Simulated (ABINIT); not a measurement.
# BIr (P1) in ABINIT: a series of runs

The runs below take BIr through single point, with LDA.

All numbers are computed with ABINIT 10.8.3 (patched build); they aren't measurements. Logs are shortened: lines on timing, memory, paths and dates and some standing lists are left out, and cuts for length are marked. The log counts tension as positive stress, the text compression.

### 1 The structure

The typed cell holds 2 atoms: a = 3.047 Å, b = 2.996 Å, c = 2.723 Å, α = 88.45°, β = 91.06°, γ = 119.35°.

The cell comes from a database or a generator and needn't be the stable form of this composition.

### 2 Single point, LDA

run.abi reads:

```
# Pseudopotentials
pp_dirpath "./"
pseudos "B.upf, Ir.upf"

# Structure
acell 5.7582403859 5.6609735636 5.1451612788
rprim
     0.9999000708     0.0105866912    -0.0093685809
    -0.4992142993     0.8663700481     0.0137121518
    -0.0093160467     0.0101000620     0.9999055956
ntypat 2
znucl 5 77
natom 2
typat 1 2
xred
     0.3360213700     0.6687339100     0.5016793900
     0.9973119600     0.9979327600     0.9983206100
chkprim 0
chksymtnons 0
tolsym 1.0e-6

# Plane-wave basis
ecut 28.0

# k points
kptopt 1
ngkpt 8 8 8
nshiftk 1
shiftk 0.0 0.0 0.0

# Exchange and correlation
ixc 7

# Bands and occupations
nband 14
occopt 3
tsmear 0.05 eV

# SCF cycle
nstep 100
tolvrs 1.0e-10

# Output
iomode 3
prtwf 0
prtden 0
prteig 0
prtebands 0
```

Potentials or basis: PseudoDojo NC SR LDA v0.4.1 standard.

Launch:

```console
abinit run.abi > log 2>&1
```

run.abo:

```text
.Version 10.8.3 of ABINIT
 Symmetries : space group P1 (#  1); Bravais aP (primitive triclinic)
================================================================================
 Values of the parameters that define the memory need of the present run
     intxc =       0    ionmov =       0      iscf =       7    lmnmax =       8
     lnmax =       8     mgfft =      30  mpssoang =       4    mqgrid =    3001
     natom =       2  nloc_mem =       1    nspden =       1   nspinor =       1
    nsppol =       1      nsym =       1    n1xccc =    2501    ntypat =       2
    occopt =       3   xclevel =       1
       mpw =        1046          nfft =       24300          nkpt =         260
================================================================================
================================================================================

--------------------------------------------------------------------------------
------------- Echo of variables that govern the present computation ------------
--------------------------------------------------------------------------------
 -outvars: echo values of preprocessed input variables --------
            acell      5.7582403859E+00  5.6609735636E+00  5.1451612788E+00 Bohr
              amu      1.08110000E+01  1.92220000E+02
          chkprim           0
      chksymtnons           0
             ecut      2.80000000E+01 Hartree
                       outvar_i_n : Printing only first  50 k-points.
              ixc           7
                       outvar_i_n : Printing only first  50 k-points.
         kptrlatt        8    0    0      0    8    0      0    0    8
          kptrlen      4.11612902E+01
            natom           2
            nband          14
            ngfft          30      30      27
             nkpt         260
            nstep         100
             nsym           1
           ntypat           2
                       prtocc : prtvol=0, do not print more k-points.
           occopt           3
           prtden           0
        prtebands           0
           prteig           0
            prtwf           0
            rprim      9.9990007080E-01  1.0586691200E-02 -9.3685809000E-03
                      -4.9921429930E-01  8.6637004810E-01  1.3712151800E-02
                      -9.3160467000E-03  1.0100062000E-02  9.9990559560E-01
          spgroup           1
           tolsym      1.00000000E-06
           tolvrs      1.00000000E-10
           tsmear      1.83746611E-03 Hartree
            typat      1  2
                       outvars : Printing only first  50 k-points.
           xangst      1.0998215290E-02  1.7602332082E+00  1.3836716093E+00
                       1.5209289753E+00  2.6496089140E+00  2.7303944716E+00
            xcart      2.0783614771E-02  3.3263586812E+00  2.6147603898E+00
                       2.8741392204E+00  5.0070351882E+00  5.1596977670E+00
             xred      3.3602137000E-01  6.6873391000E-01  5.0167939000E-01
                       9.9731196000E-01  9.9793276000E-01  9.9832061000E-01
            znucl        5.00000   77.00000

================================================================================

 chkinp: Checking input parameters for consistency.

================================================================================
== DATASET  1 ==================================================================

--- !DatasetInfo
iteration_state: {dtset: 1, }
dimensions: {natom: 2, nkpt: 260, mband: 14, nsppol: 1, nspinor: 1, nspden: 1, mpw: 1046, }
cutoff_energies: {ecut:  28.0, pawecutdg:  -1.0, }
electrons: {nelect:   2.00000000E+01, charge:   0.00000000E+00, occopt:   3.00000000E+00, tsmear:   1.83746611E-03, }
meta: {optdriver: 0, ionmov: 0, optcell: 0, iscf: 7, paral_kgb: 0, }
...

 Exchange-correlation functional for the present dataset will be:
  LDA: Perdew-Wang 92 LSD fit to Ceperley-Alder data - ixc=7
  J.P.Perdew and Y.Wang, PRB 45, 13244 (1992)

 Real(R)+Recip(G) space primitive vectors, cartesian coordinates (Bohr,Bohr^-1):
 R(1)=  5.7576650  0.0609607 -0.0539465  G(1)=  0.1726341  0.0994646  0.0006037
 R(2)= -2.8260390  4.9044979  0.0776241  G(2)= -0.0021653  0.2026795 -0.0020674
 R(3)= -0.0479326  0.0519664  5.1446756  G(3)=  0.0018429 -0.0020151  0.1944132
 Unit cell volume ucvol=  1.4613579E+02 bohr^3
 Angles (23,13,12)=  8.84464092E+01  9.10643811E+01  1.19348527E+02 degrees

 getcut: wavevector=  0.0000  0.0000  0.0000  ngfft=  30  30  27
         ecut(hartree)=     28.000   => boxcut(ratio)=   2.12226

--- Pseudopotential description ------------------------------------------------
- pspini: atom type   1  psp file is ./B.upf
12 -1012 1 -1 1498                            pspcod,pspxc,lmax,lloc,mmax
     nproj     2     2     0     0

- pspini: atom type   2  psp file is ./Ir.upf
12 -1012 3 -1 1296                            pspcod,pspxc,lmax,lloc,mmax
     nproj     2     2     2     2

   6.15124544E+02                                ecore*ucvol(ha*bohr**3)
--------------------------------------------------------------------------------

================================================================================

--- !BeginCycle
iteration_state: {dtset: 1, }
solver: {iscf: 7, nstep: 100, nline: 4, wfoptalg: 0, }
tolerances: {tolvrs: 1.00E-10, }
...

     iter   Etot(hartree)      deltaE(h)  residm     vres2
 ETOT  1  -117.85652889832    -1.179E+02 2.379E-01 1.015E+02
 ETOT  2  -117.85786896997    -1.340E-03 4.692E-02 2.236E+02
 ETOT  3  -117.93158800986    -7.372E-02 2.244E-02 2.602E-01
 ETOT  4  -117.93167602467    -8.801E-05 8.803E-03 9.427E-03
 ETOT  5  -117.93167918425    -3.160E-06 6.681E-03 4.405E-04
 ETOT  6  -117.93167937863    -1.944E-07 2.151E-03 2.934E-05
 ETOT  7  -117.93167938828    -9.650E-09 2.121E-03 5.958E-07
 ETOT  8  -117.93167938848    -1.948E-10 5.218E-03 5.669E-09
 ETOT  9  -117.93167938848    -1.634E-12 4.313E-03 1.034E-09
 ETOT 10  -117.93167938848    -2.842E-13 4.032E-03 4.592E-12

 At SCF step   10       vres2   =  4.59E-12 < tolvrs=  1.00E-10 =>converged.

 Cartesian components of stress tensor (hartree/bohr^3)
  sigma(1 1)=  3.39738372E-04  sigma(3 2)=  7.96378095E-05
  sigma(2 2)=  4.17699687E-04  sigma(3 1)= -7.27934658E-05
  sigma(3 3)=  5.18007271E-04  sigma(2 1)= -5.94307422E-05

--- !ResultsGS
iteration_state: {dtset: 1, }
comment   : Summary of ground state results
lattice_vectors:
- [  5.7576650,   0.0609607,  -0.0539465, ]
- [ -2.8260390,   4.9044979,   0.0776241, ]
- [ -0.0479326,   0.0519664,   5.1446756, ]
lattice_lengths: [   5.75824,    5.66097,    5.14516, ]
lattice_angles: [ 88.446,  91.064, 119.349, ] # degrees, (23, 13, 12)
lattice_volume:   1.4613579E+02
convergence: {deltae: -2.842E-13, res2:  4.592E-12, residm:  4.032E-03, diffor: null, }
etotal    :  -1.17931679E+02
entropy   :   0.00000000E+00
fermie    :   5.28458197E-01
cartesian_stress_tensor: # hartree/bohr^3
- [  3.39738372E-04,  -5.94307422E-05,  -7.27934658E-05, ]
- [ -5.94307422E-05,   4.17699687E-04,   7.96378095E-05, ]
- [ -7.27934658E-05,   7.96378095E-05,   5.18007271E-04, ]
pressure_GPa:  -1.2508E+01
xred      :
- [  3.3602E-01,   6.6873E-01,   5.0168E-01,  B]
- [  9.9731E-01,   9.9793E-01,   9.9832E-01, Ir]
cartesian_forces: # hartree/bohr
- [  1.09613423E-03,  -5.47942267E-04,  -7.60262246E-04, ]
- [ -1.09613423E-03,   5.47942267E-04,   7.60262246E-04, ]
force_length_stats: {min:   1.44213372E-03, max:   1.44213372E-03, mean:   1.44213372E-03, }
...

 Integrated electronic density in atomic spheres:
 ------------------------------------------------
 Atom  Sphere_radius  Integrated_density
    1        2.00000          2.54530700
    2        2.00000         13.43401782
================================================================================

 ----iterations are completed or convergence reached----

 Mean square residual over all n,k,spin=   18.233E-07; max=  40.322E-04
 reduced coordinates (array xred) for    2 atoms
       0.336021370000      0.668733910000      0.501679390000
       0.997311960000      0.997932760000      0.998320610000
 rms dE/dt=  5.4778E-03; max dE/dt=  6.3188E-03; dE/dt below (all hartree)
    1      -0.006318762873      0.005844113937      0.003992280955
    2       0.006318805564     -0.005844114940     -0.003992354493

 cartesian coordinates (angstrom) at end:
    1      0.01099821528978     1.76023320818025     1.38367160929181
    2      1.52092897534881     2.64960891400834     2.73039447156912

 cartesian forces (hartree/bohr) at end:
    1      0.00109613422885    -0.00054794226669    -0.00076026224552
    2     -0.00109613422885     0.00054794226669     0.00076026224552
 frms,max,avg= 8.3261629E-04 1.0961342E-03  -3.618E-09 -2.096E-09  7.134E-09 h/b

 cartesian forces (eV/Angstrom) at end:
    1      0.05636548831742    -0.02817632422974    -0.03909425651540
    2     -0.05636548831742     0.02817632422974     0.03909425651540
 frms,max,avg= 4.2814851E-02 5.6365488E-02  -1.861E-07 -1.078E-07  3.669E-07 e/A
 length scales=  5.758240385900  5.660973563600  5.145161278800 bohr
              =  3.047129585052  2.995658199349  2.722702093314 angstroms
 Fermi (or HOMO) energy (hartree) =   0.52846   Average Vxc (hartree)=  -0.51710
 Eigenvalues (hartree) for nkpt= 260  k points:
 kpt#   1, nband= 14, wtk=  0.00195, kpt=  0.0000  0.0000  0.0000 (reduced coord)
  -2.89303   -1.30366   -1.29871   -1.29691    0.04275    0.29344    0.33739    0.34815
   0.48588    0.48716    0.61751    0.72700    0.74040    0.83033
      occupation numbers for kpt#   1
   2.00000    2.00000    2.00000    2.00000    2.00000    2.00000    2.00000    2.00000
   2.00000    2.00000    0.00000    0.00000    0.00000    0.00000
 prteigrs : prtvol=0 or 1, do not print more k-points.

--- !EnergyTerms
iteration_state     : {dtset: 1, }
comment             : Components of total free energy in Hartree
kinetic             :  3.41264246126154E+01
hartree             :  1.94871495207054E+01
xc                  : -2.25324101997126E+01
Ewald energy        : -8.76114189087570E+01
psp_core            :  4.20926680923300E+00
local_psp           : -7.15657183919746E+01
non_local_psp       :  5.95540737002185E+00
internal            : -1.17931299187869E+02
'-kT*entropy'       : -3.80200609950785E-04
total_energy        : -1.17931679388479E+02
total_energy_eV     : -3.20908447847709E+03
band_energy         : -9.52801332954932E+00
...

 Cartesian components of stress tensor (hartree/bohr^3)
  sigma(1 1)=  3.39738372E-04  sigma(3 2)=  7.96378095E-05
  sigma(2 2)=  4.17699687E-04  sigma(3 1)= -7.27934658E-05
  sigma(3 3)=  5.18007271E-04  sigma(2 1)= -5.94307422E-05

-Cartesian components of stress tensor (GPa)         [Pressure= -1.2508E+01 GPa]
- sigma(1 1)=  9.99544801E+00  sigma(3 2)=  2.34302525E+00
- sigma(2 2)=  1.22891491E+01  sigma(3 1)= -2.14165770E+00
- sigma(3 3)=  1.52403001E+01  sigma(2 1)= -1.74851280E+00

== END DATASET(S) ==============================================================
================================================================================

 -outvars: echo values of variables after computation  --------
            acell      5.7582403859E+00  5.6609735636E+00  5.1451612788E+00 Bohr
           etotal     -1.1793167939E+02
            fcart      1.0961342289E-03 -5.4794226669E-04 -7.6026224552E-04
                      -1.0961342289E-03  5.4794226669E-04  7.6026224552E-04
            rprim      9.9990007080E-01  1.0586691200E-02 -9.3685809000E-03
                      -4.9921429930E-01  8.6637004810E-01  1.3712151800E-02
                      -9.3160467000E-03  1.0100062000E-02  9.9990559560E-01
           strten      3.3973837246E-04  4.1769968671E-04  5.1800727091E-04
                       7.9637809534E-05 -7.2793465788E-05 -5.9430742163E-05
           xangst      1.0998215290E-02  1.7602332082E+00  1.3836716093E+00
                       1.5209289753E+00  2.6496089140E+00  2.7303944716E+00
             xred      3.3602137000E-01  6.6873391000E-01  5.0167939000E-01
                       9.9731196000E-01  9.9793276000E-01  9.9832061000E-01
 Calculation completed.
```

Wall time 2.2 min (1 thread of Arm Neoverse V1, shared host); peak memory 0.11 GiB.

Results:

```yaml
Free_energy: -3209.0845 eV
Largest_force: 0.074 eV/Å
Band_gap_on_the_k_mesh: none (metal or under the smearing width)
Valence_electrons_inside_the_program's_atomic_spheres: B 2.55; Ir 13.43
```

Forces on the atoms (eV/Å):
```
B    0.056 -0.028 -0.039
Ir  -0.056  0.028  0.039
```

Caveat: the cutoff is too short for stress, so the log's stress isn't used. Spin-orbit coupling is left out, which matters for the levels of Ir.

### 3 Single point, LDA (cell strained at random)

run.abi reads:

```
# Pseudopotentials
pp_dirpath "./"
pseudos "B.upf, Ir.upf"

# Structure
acell 5.7188083966 5.7258494044 5.0872714608
rprim
     0.9998165801     0.0122999882    -0.0146804818
    -0.4889001218     0.8720688373     0.0217396828
    -0.0147919734     0.0170983786     0.9997443888
ntypat 2
znucl 5 77
natom 2
typat 1 2
xcart
     0.0060881700     1.8026350915     1.3793316266
     1.4995209816     2.7199722505     2.7082873737 Angstrom
chkprim 0
chksymtnons 0
tolsym 1.0e-6

# Plane-wave basis
ecut 28.0

# k points
kptopt 1
ngkpt 8 8 8
nshiftk 1
shiftk 0.0 0.0 0.0

# Exchange and correlation
ixc 7

# Bands and occupations
nband 14
occopt 3
tsmear 0.05 eV

# SCF cycle
nstep 100
tolvrs 1.0e-10

# Output
iomode 3
prtwf 0
prtden 0
prteig 0
prtebands 0
enunit 1
```

Potentials or basis: PseudoDojo NC SR LDA v0.4.1 standard.

Launch:

```console
abinit run.abi > log 2>&1
```

Run time: 2.2 min. Hardware: 1 thread of Arm Neoverse V1, shared host; peak memory 0.11 GiB.

The run converged. Its results:

| Quantity | Value |
| --- | --- |
| Free energy | -3209.0741 eV |
| Largest force | 0.212 eV/Å |
| Band gap on the k mesh | none (metal or under the smearing width) |
| Valence electrons inside the program's atomic spheres | B 2.55; Ir 13.43 |

Forces in eV/Å, atoms in the order of the input:
```
B    0.091 -0.191  0.016
Ir  -0.091  0.191 -0.016
```

Levels at points of the mesh, in eV from the Fermi level:
| k point | band 7 | band 8 | band 9 | band 10 | band 11 | band 12 | band 13 | band 14 |
| --- | --- | --- | --- | --- | --- | --- | --- | --- |
| (0.00, 0.00, 0.00) | -5.26 | -4.90 | -1.05 | -1.04 | 2.77 | 5.51 | 5.80 | 8.10 |
| (0.50, 0.00, 0.00) | -5.43 | -3.75 | -1.63 | -1.40 | 0.25 | 1.10 | 7.17 | 11.56 |
| (0.00, 0.50, 0.00) | -5.47 | -3.66 | -1.70 | -1.38 | 0.30 | 1.16 | 6.99 | 11.58 |
| (0.50, 0.50, 0.00) | -5.27 | -3.72 | -1.71 | -1.35 | 0.36 | 0.74 | 7.09 | 11.36 |
| (0.00, 0.00, 0.50) | -4.58 | -4.45 | -3.53 | -3.19 | 1.80 | 4.36 | 4.72 | 9.70 |
| (0.50, 0.00, 0.50) | -5.79 | -3.29 | -1.08 | -0.65 | 0.44 | 5.82 | 6.04 | 8.08 |
| (0.00, 0.50, 0.50) | -5.85 | -3.35 | -0.97 | -0.66 | 0.44 | 5.52 | 6.29 | 8.14 |
| (0.50, 0.50, 0.50) | -6.05 | -3.23 | -0.71 | -0.58 | 0.49 | 5.64 | 6.50 | 8.14 |

Caveat: the cutoff is too short for stress, so the log's stress isn't used. The run has no spin-orbit coupling, so splittings on Ir are missing.

### 4 Single point, LDA

run.abi reads:

```
# Pseudopotentials
pp_dirpath "./"
pseudos "B.hgh, Ir.hgh"

# Structure
acell 3*1.0
rprim
     5.7576649697     0.0609607128    -0.0539465408
    -2.8260389510     4.9044979385     0.0776241288
    -0.0479325630     0.0519664480     5.1446755527
ntypat 2
znucl 5 77
natom 2
typat 1 2
xred
     0.3360213700     0.6687339100     0.5016793900
     0.9973119600     0.9979327600     0.9983206100
chkprim 0
chksymtnons 0
tolsym 1.0e-6

# Plane-wave basis
ecut 653.073270 eV

# k points
kptopt 1
ngkpt 8 8 8
nshiftk 1
shiftk 0.0 0.0 0.0

# Exchange and correlation
ixc 7

# Bands and occupations
nband 10
occopt 3
tsmear 0.00183747

# SCF cycle
nstep 100
tolvrs 1.0e-10

# Output
iomode 3
prtwf 0
prteig 0
prtebands 0
enunit 1
prtden 1
prtvha 1
prtvclmb 1
prtpot 1
prtelf 1
```

Potentials or basis: HGH LDA.

Launch:

```console
abinit run.abi > log 2>&1
```

Run time: 68 s. Hardware: 1 thread of Intel Xeon Platinum 8259CL at 2.50GHz (Skylake/Cascade Lake), shared host; peak memory 0.09 GiB.

The run converged. Its results:

```yaml
Free_energy: -631.1776 eV
Largest_force: 0.080 eV/Å
Band_gap_on_the_k_mesh: none (metal or under the smearing width)
Valence_electrons_inside_the_program's_atomic_spheres: B 2.53; Ir 5.62
```

Forces on the atoms (eV/Å):
```
B    0.064 -0.025 -0.042
Ir  -0.064  0.025  0.042
```

Levels at points of the mesh, in eV from the Fermi level:
```csv
k point,band 2,band 3,band 4,band 5,band 6,band 7,band 8,band 9,band 10
"(0.00, 0.00, 0.00)",-6.42,-5.25,-4.97,-1.24,-1.22,2.54,5.56,5.92,8.88
"(0.50, 0.00, 0.00)",-7.65,-5.59,-4.04,-1.63,-1.60,0.32,1.26,7.29,12.00
"(0.00, 0.50, 0.00)",-7.60,-5.46,-4.03,-1.68,-1.62,0.45,0.98,7.14,11.76
"(0.50, 0.50, 0.00)",-7.62,-5.45,-4.05,-1.75,-1.54,0.44,0.94,7.20,11.70
"(0.00, 0.00, 0.50)",-8.02,-4.60,-4.46,-3.63,-3.35,1.47,4.82,4.92,10.33
"(0.50, 0.00, 0.50)",-7.15,-5.79,-3.63,-1.33,-0.71,0.38,5.57,6.20,8.20
"(0.00, 0.50, 0.50)",-7.15,-6.02,-3.54,-1.05,-0.64,0.43,5.64,6.28,8.28
"(0.50, 0.50, 0.50)",-7.13,-6.02,-3.54,-1.04,-0.64,0.43,5.66,6.32,8.25
```

